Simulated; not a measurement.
# 2 structures of TcB: ranking of polymorphs by energy, by script

Which structure of TcB is lowest? The task is a ranking of polymorphs by energy, for 2 structures of TcB.

All numbers are computed with an electronic-structure code, driven from Python. Level of theory: DFT PBEsol, plane waves, PAW.

## 1. Starting point

TcB P-6m2: It takes space group P-6m2 (No. 187, hexagonal). The conventional cell has a = 2.880 Å, b = 2.880 Å, c = 2.946 Å, α = 90.00°, β = 90.00°, γ = 120.00°. Tc (site symmetry -6m2) is surrounded by 6 B at 2.22 Å. B (site symmetry -6m2) has 6 Tc at 2.22 Å as nearest neighbours.

TcB P6_3/mmc: It takes space group P6_3/mmc (No. 194, hexagonal). The conventional cell has a = 2.875 Å, b = 2.875 Å, c = 5.946 Å, α = 90.00°, β = 90.00°, γ = 120.00°. Tc (site symmetry -3m) is surrounded by 6 B at 2.23 Å. Around B (site symmetry -6m2) lie 6 Tc at 2.23 Å.

No structure file is read: the coordinates are typed or built in the script.

## 2. Script

Contents of polymorphs_tcb.py:

```python
"""Polymorphs of TcB, at the given cells."""

import csv

import dft as az
import numpy as np
import spglib

PHASES = {
    "P-6m2": (
        [(2.880389, 0.0, 0.0), (-1.440194, 2.49449, 0.0), (0.0, 0.0, 2.945552)],
        [
            ("Tc", (0.0, 0.0, 0.0)),
            ("B", (1 / 3, 2 / 3, 0.5)),
        ],
    ),
    "P6_3/mmc": (
        [(2.875432, 0.0, 0.0), (-1.437716, 2.490197, 0.0), (0.0, 0.0, 5.945857)],
        [
            ("Tc", (0.0, 0.0, 0.0)),
            ("Tc", (0.0, 0.0, 0.5)),
            ("B", (2 / 3, 1 / 3, 0.75)),
            ("B", (1 / 3, 2 / 3, 0.25)),
        ],
    ),
}


def build(vectors, sites):
    crystal = az.Crystal(lattice=az.Lattice.of(vectors))
    for symbol, position in sites:
        crystal = crystal.atom(symbol, position)
    return crystal


def compute(name, crystal):
    calc = (
        crystal.calculation()
        .functional("PBEsol")
        .basis(20 * az.Ha)
        .scf(tolerance=1e-10)
        .kpoints(spacing=0.15)
        .occupations("cold", width=0.1)
        .stress()
        .band_table()
    )
    return calc.run()


def pressure_gpa(outcome):
    return float(np.trace(outcome.report["stress_gpa"]) / 3)


def space_group(outcome):
    sites = outcome.report["lattice"]["sites"]
    kinds = sorted({site["symbol"] for site in sites})
    cell = (outcome.lattice.cell_ang, [site["position_frac"] for site in sites], [kinds.index(site["symbol"]) for site in sites])
    return spglib.get_spacegroup(cell, symprec=0.01)

phases = {name: build(*cell) for name, cell in PHASES.items()}

done = {}
for name, crystal in phases.items():
    done[name] = compute(name, crystal)
    print(f"{name}: {done[name].report['energy_sigma0_ev']:.4f} eV, {len(done[name].lattice.sites)} atoms")

energy = {name: o.report["energy_sigma0_ev"] / len(o.lattice.sites) for name, o in done.items()}
lowest = min(energy.values())
rows = [(name, len(o.lattice.sites), 1000 * (energy[name] - lowest), pressure_gpa(o), space_group(o)) for name, o in done.items()]
rows.sort(key=lambda row: row[2])
with open("polymorphs.csv", "w", newline="") as handle:
    writer = csv.writer(handle)
    writer.writerow(["phase", "atoms", "dE (meV/atom)", "P (GPa)", "space group"])
    writer.writerows([round(v, 4) if isinstance(v, float) else v for v in row] for row in rows)
print(open("polymorphs.csv").read())
print("order:", " < ".join(row[0] for row in rows))
```

## 3. What the engine is handed

The engine receives this input (first run):

```yaml
crystal:
  lattice:
    - [2.880389, 0.0, 0.0]
    - [-1.440194, 2.49449, 0.0]
    - [0.0, 0.0, 2.945552]
  atoms:
    - { symbol: Tc, position: [0.0, 0.0, 0.0] }
    - { symbol: B, position: [0.3333333333333333, 0.6666666666666666, 0.5] }
basis:
  ecutwfc: 544.22772491976
kpoints:
  mp_grid:
    kspacing: 0.15
hamiltonian:
  xc: pbesol
scf:
  convergence:
    dr2_threshold: 1.0e-10
  occupations:
    method: cold
    width: 0.1
output:
  stress: true
  eigenvalues: true
```

## 4. Launch

On the command line:

```bash
$ python polymorphs_tcb.py
```

The program printed:

```text
P-6m2: -5490.9741 eV, 2 atoms
P6_3/mmc: -10981.6810 eV, 4 atoms
phase,atoms,dE (meV/atom),P (GPa),space group
P-6m2,2,0.0,-9.6105,P-6m2 (187)
P6_3/mmc,4,66.832,-8.8437,P6_3/mmc (194)

order: P-6m2 < P6_3/mmc
```

It took 24 s on 1 thread of Arm Neoverse V2, shared host; peak memory 0.55 GiB.

## 5. Inputs of later runs

The engine's inputs for the other runs:

Run 2, against run 1:

```diff
@@ -3,3 +3,3 @@
-    - [2.880389, 0.0, 0.0]
-    - [-1.440194, 2.49449, 0.0]
-    - [0.0, 0.0, 2.945552]
+    - [2.875432, 0.0, 0.0]
+    - [-1.437716, 2.490197, 0.0]
+    - [0.0, 0.0, 5.945857]
@@ -8 +8,3 @@
-    - { symbol: B, position: [0.3333333333333333, 0.6666666666666666, 0.5] }
+    - { symbol: Tc, position: [0.0, 0.0, 0.5] }
+    - { symbol: B, position: [0.6666666666666666, 0.3333333333333333, 0.75] }
+    - { symbol: B, position: [0.3333333333333333, 0.6666666666666666, 0.25] }
```

## 6. The runs side by side

From the records of these 2 runs:

```tsv
run	system	space group	energy from run 1 (meV/atom)	pressure (GPa)	SCF cycles	CPU time (s)
1	TcB (2 atoms)	P-6m2	0.00	-9.61	8	9.9
2	TcB (4 atoms)	P6_3/mmc	66.83	-8.84	9	14
```

Energies are extrapolated to zero smearing width, as in the script. 

## 7. Results

| quantity | value |
| --- | --- |
| runs compared | 2 |
| lowest | run 1 (TcB (2 atoms)) |
| next above it by | 66.8 meV/atom |

What this shows: By space group at the end of each run: P-6m2 (+0 meV an atom, 10.6 Å³) and P6_3/mmc (+67 meV an atom, 10.6 Å³). Notes:
- Spin is left out of this run.
- Pressure is positive in compression.
- The ranking holds among these structures alone, at zero temperature; the ground state may be another structure. Differences under 10 to 15 meV an atom lie within the error of mesh and functional. Whether this is the phase that is stable at ambient conditions was not tested.
